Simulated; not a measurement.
**Os: stress in a strained cell**

Os is deformed so: equal xx and yy strain of +3 %. What stress and forces result, by LAPW, PAW and all-electron datasets made for the crystal?

Computed with an electronic-structure code (DFT PBEsol, scalar-relativistic, unless a step's input says otherwise).

6 further runs of the same task are left out: 6 that didn't finish.

**1. Starting point**

Symmetry: P6_3/mmc, No. 194, hexagonal system. The conventional cell has a = 2.734 Å, b = 2.734 Å, c = 4.320 Å, α = 90.00°, β = 90.00°, γ = 120.00°. Os (site symmetry -6m2) has 12 Os at 2.68 to 2.73 Å as nearest neighbours.

Coordinates:

```cif
data_structure
_symmetry_space_group_name_H-M 'P 1'
_symmetry_Int_Tables_number 1
_cell_length_a 2.7341
_cell_length_b 2.7341
_cell_length_c 4.3197
_cell_angle_alpha 90.000
_cell_angle_beta 90.000
_cell_angle_gamma 120.000
_cell_volume 27.96
loop_
_atom_site_label
_atom_site_type_symbol
_atom_site_fract_x
_atom_site_fract_y
_atom_site_fract_z
_atom_site_occupancy
Os1 Os 0.33333 0.66667 0.25000 1
Os2 Os 0.66667 0.33333 0.75000 1
```

Atoms are numbered in the order of the input: Os1, Os2.

**2. The deformed structure**

Space group P6_3/mmc before, P6_3/mmc after.

**3. LAPW, all electrons**

input.yaml

```yaml
crystal:
  lattice:
    - [2.8161229748, 0.0, 0.0]
    - [-1.4080614874, 2.4388340364, 0.0]
    - [0.0, 0.0, 4.3197]
  atoms:
    - { symbol: Os, position: [0.3333333333, 0.6666666667, 0.25] }
    - { symbol: Os, position: [0.6666666667, 0.3333333333, 0.75] }
kpoints:
  mp_grid: { grid: [15, 15, 9] }
  band_path:
    path:
      - [0.0, 0.0, 0.0]
      - [0.5, 0.0, 0.0]
      - [0.3333333333, 0.3333333333, 0.0]
      - [0.0, 0.0, 0.0]
      - [0.0, 0.0, 0.5]
      - [0.5, 0.0, 0.5]
      - [0.3333333333, 0.3333333333, 0.5]
      - [0.0, 0.0, 0.5]
      - [0.5, 0.0, 0.5]
    npoints: 5
scf:
  occupations: { method: fermi_dirac, width: 0.05 }
hamiltonian:
  xc: pbesol
  pseudopotentials: { kind: all_electron, lapw: { basis_error: 0.0005 } }
output:
  forces: true
  stress: true
  eigenvalues: true
```

On the command line:

```bash
$ dft run input.yaml --threads 1 --pin off --max-ram 3072MiB --backend cpu --events-out ev --progress --plain --runs-dir out
```

The program printed, cut to the lines that bear on the results:

```text
LAPW: plane waves up to 9.016 Å⁻¹, error target 5.0e-4 eV per atom; small_component_spin mean_spin; Os in spheres of 1.352 Å, 46 of its electrons in bands, Dirac shells []
[...]
Pseudopotentials: kind: all_electron
Pseudopotential: Os, LAPW, valence charge 46, Koelling and Harmon's equation, gaussian nucleus
Functional definition: PBEsol
[...]
Crystal: 2 atoms, lattice volume = 29.668 Å³
Basis set: ecut = 309.68038083991695 eV, 367 PW (Γ), exchange–correlation at level 2
Bands: 56, of which v1, the nominal top of the filled ones, is band 46 counted from 1 (45 counted from 0)
Symmetry: 24 space group operations
Space group: P63/mmc (ITA 194), of the structure as read, at distance tolerance 3.1e-5 Å
k-points: 135 of 2025
[...]
SCF iter   1: F=—  HF=-938585.104523 eV  |F-HF|=—  |Δ(HF+E_count)|=         —  Δρ=3.01e-2  dr2=1.24e-1  ethr=1.35e-4  ⟨swp⟩=3.0  Hψ=46422  notcnv=0
[...]
SCF iter   9: F=-938584.729117 eV  HF=-938584.729117 eV  |F-HF|=6.17e-9  |Δ(HF+E_count)|=   3.46e-8  Δρ=6.10e-6  dr2=9.23e-9  ethr=1.44e-10  ⟨swp⟩=2.0  Hψ=21949  notcnv=0
[...]
NSCF: frozen V_eff on 41 k-points
SCF converged after 9 iterations
Free energy (F): -938584.729117 eV
[...]
E sigma→0 (E₀):  -938584.723584 eV
Entropy (-TS):   -0.011067 eV (-5.534 meV/atom)
Fermi energy:    30.392191 eV
[...]
--- Forces (eV/Å), atoms counted from 1 ---
  atom   1  Os     0.00000000     0.00000000     0.00000000
  atom   2  Os     0.00000000    -0.00000000     0.00000000
[...]
--- Stress (GPa, compression-positive) ---
      -27.736420      -0.000000       0.000000
       -0.000000     -27.736420       0.000000
        0.000000       0.000000     -14.736206
  P = ⅓ Tr σ = -23.4030 GPa (-234.030 kbar)
--- Band table (eV; the first three rows and the last of 135) ---
[...]
```

It took 85 s on 1 thread of Arm Neoverse V2, shared host; peak memory 0.73 GiB.

Read from it: pressure -23.40 GPa; no gap.

**4. PAW with frozen cores**

input.yaml

```yaml
crystal:
  lattice:
    - [2.8161229748, 0.0, 0.0]
    - [-1.4080614874, 2.4388340364, 0.0]
    - [0.0, 0.0, 4.3197]
  atoms:
    - { symbol: Os, position: [0.3333333333, 0.6666666667, 0.25] }
    - { symbol: Os, position: [0.6666666667, 0.3333333333, 0.75] }
kpoints:
  mp_grid: { grid: [15, 15, 9] }
scf:
  occupations: { method: fermi_dirac, width: 0.05 }
hamiltonian:
  xc: pbesol
  pseudopotentials: { kind: paw }
output:
  forces: true
  stress: true
  eigenvalues: true
  efg: { contact_densities: true }
```

On the command line:

```bash
$ dft run input.yaml --threads 1 --pin off --max-ram 3072MiB --backend cpu --events-out ev --progress --plain --runs-dir out
```

The program printed, cut to the lines that bear on the results:

```text
Os: output.efg is read without spin–orbit coupling, which moves field gradients at and beside such atoms by some per cent and up to a factor of two; PAW files take it under magnetization.noncollinear and magnetization.spin_orbit
[...]
Pseudopotentials: kind: paw
Pseudopotential: Os, paw, valence charge 16, recommended cutoff 420 eV (normal)
[... 1 set-up line as earlier in the session ...]
[...]
Crystal: 2 atoms, lattice volume = 29.668 Å³
Basis set: ecut = 420 eV, 579 PW (Γ), exchange–correlation on 40×40×60 points (8 copies of the dense FFT grid, shifted against one another)
Bands: 20, of which v1, the nominal top of the filled ones, is band 16 counted from 1 (15 counted from 0)
[... 2 set-up lines as earlier in the session ...]
k-points: 135 of 2025
[...]
  atom   2  Os     0.00000000    -0.00000000     0.00000000
[...]
--- Stress (GPa, compression-positive) ---
      -27.778916       0.000000       0.000000
        0.000000     -27.778916       0.000000
        0.000000       0.000000     -14.760762
  P = ⅓ Tr σ = -23.4395 GPa (-234.395 kbar)
--- PAW observables at the nuclei: V_zz in 10²¹ V/m², potentials from the cell's mean, atoms counted from 1 ---
  atom   1  Os V_zz =   -10.002529   η = 0.0000   by run symmetry: allowed
            electrostatic potential = -15467.721632 V   contact ρ = 10298567.665669 e/Å³
  atom   2  Os V_zz =   -10.002529   η = 0.0000   by run symmetry: allowed
            electrostatic potential = -15467.721632 V   contact ρ = 10298567.665669 e/Å³
--- Band table (eV; the first three rows and the last of 135) ---
  k-point 0: bands = ["-62.4703", "-62.3697", "-22.3638", "-21.5997", "-21.5997", "-21.4271", "-21.4271", "-21.3400", "13.5897", "16.8131", "21.2136", "21.2136", "21.8011", "22.0604", "22.0604", "22.3758", "22.3758", "24.3783", "25.6157", "25.6157"]
[...]
```

Wall time 4.5 s (1 thread of Arm Neoverse V2, shared host); peak memory 0.38 GiB.

This run gives: pressure -23.44 GPa; no gap; Vzz Os1 -10.00 (η = 0.00) (10²¹ V/m²).

**5. All-electron PAW on datasets made for the crystal**

input.yaml, as its differences from that of step 4:

```diff
@@ -14,3 +14,3 @@
   xc: pbesol
-  pseudopotentials: { kind: paw }
+  pseudopotentials: { kind: all_electron, datasets: crystal }
 output:
```

On the command line:

```bash
$ dft run input.yaml --threads 1 --pin off --max-ram 3072MiB --backend cpu --events-out ev --progress --plain --runs-dir out
```

The program printed, cut to the lines that bear on the results:

```text
[...]
band count auto-derived: 13 (N_el = 16.0; filled up to band 8; 12 by the electrons, moments and atoms)
Os: output.efg is read without spin–orbit coupling, which moves field gradients at and beside such atoms by some per cent and up to a factor of two; PAW files take it under magnetization.noncollinear and magnetization.spin_orbit
[...]
[... 1 set-up line as earlier in the session ...]
Pseudopotential: Os, paw, valence charge 30, recommended cutoff 320 eV (normal), Koelling and Harmon's equation, gaussian nucleus
[... 1 set-up line as earlier in the session ...]
[...]
Crystal: 2 atoms, lattice volume = 29.668 Å³
Basis set: ecut = 320 eV, 391 PW (Γ), exchange–correlation on 36×36×54 points (8 copies of the dense FFT grid, shifted against one another)
Bands: 13, of which v1, the nominal top of the filled ones, is band 8 counted from 1 (7 counted from 0)
[... 1 set-up line as earlier in the session ...]
[...]
  atom   1  Os     0.00000000     0.00000000     0.00000000
  atom   2  Os     0.00000000    -0.00000000     0.00000000
[...]
--- Stress (GPa, compression-positive) ---
      -27.736044      -0.000000       0.000000
       -0.000000     -27.736044       0.000000
        0.000000       0.000000     -14.739101
  P = ⅓ Tr σ = -23.4037 GPa (-234.037 kbar)
  It holds what live shells' own plane waves past their cutoff add
--- PAW observables at the nuclei: V_zz in 10²¹ V/m², potentials from the cell's mean, atoms counted from 1 ---
  atom   1  Os V_zz =   -10.099240   η = 0.0000   by run symmetry: allowed
            electrostatic potential = -15464.880625 V   contact ρ = 10292914.247113 e/Å³
  atom   2  Os V_zz =   -10.099240   η = 0.0000   by run symmetry: allowed
            electrostatic potential = -15464.880625 V   contact ρ = 10292914.247113 e/Å³
--- Band table (eV; the first three rows and the last of 135) ---
  k-point 0: bands = ["19.9303", "23.1490", "27.5488", "27.5488", "28.1372", "28.3954", "28.3954", "28.7111", "28.7111", "30.7139", "31.9503"]
[...]
```

Wall time 18 s (1 thread of Arm Neoverse V2, shared host); peak memory 0.6 GiB.

This run gives: pressure -23.40 GPa; no gap; Vzz Os1 -10.10 (η = 0.00) (10²¹ V/m²).

**6. Stress and forces compared**

Stress (GPa, compression positive):

```tsv
method	xx	yy	zz	yz	xz	xy
LAPW	-27.74	-27.74	-14.74	0.00	0.00	0.00
PAW	-27.78	-27.78	-14.76	0.00	0.00	0.00
crystal datasets	-27.74	-27.74	-14.74	0.00	0.00	0.00
```

| method | pressure (GPa) | Vzz Os1 (10²¹ V/m²) | SCF cycles, all passes |
| --- | --- | --- | --- |
| LAPW | -23.40 | – | 9 |
| PAW | -23.44 | -10.00 | 6 |
| crystal datasets | -23.40 | -10.10 | 8 |

**7. Results**

```
                                 quantity                                                 value
                                 pressure  LAPW -23.40, PAW -23.44, crystal datasets -23.40 GPa
largest shear or deviatoric stress (LAPW)                                              8.67 GPa
```

**Reading.** The largest part of the stress beyond the pressure is 8.67 GPa in size, in the zz component; the atoms are carried along and not relaxed. No run of the undeformed cell stands beside it, so the pressure holds what the given cell had before the change. PAW: stress within 0.04 GPa of LAPW. Crystal datasets: stress within 0.01 GPa of LAPW. Spin-orbit coupling is left out, though the cell holds Os; in elements this heavy it can shift bands and gaps by tenths of an eV.
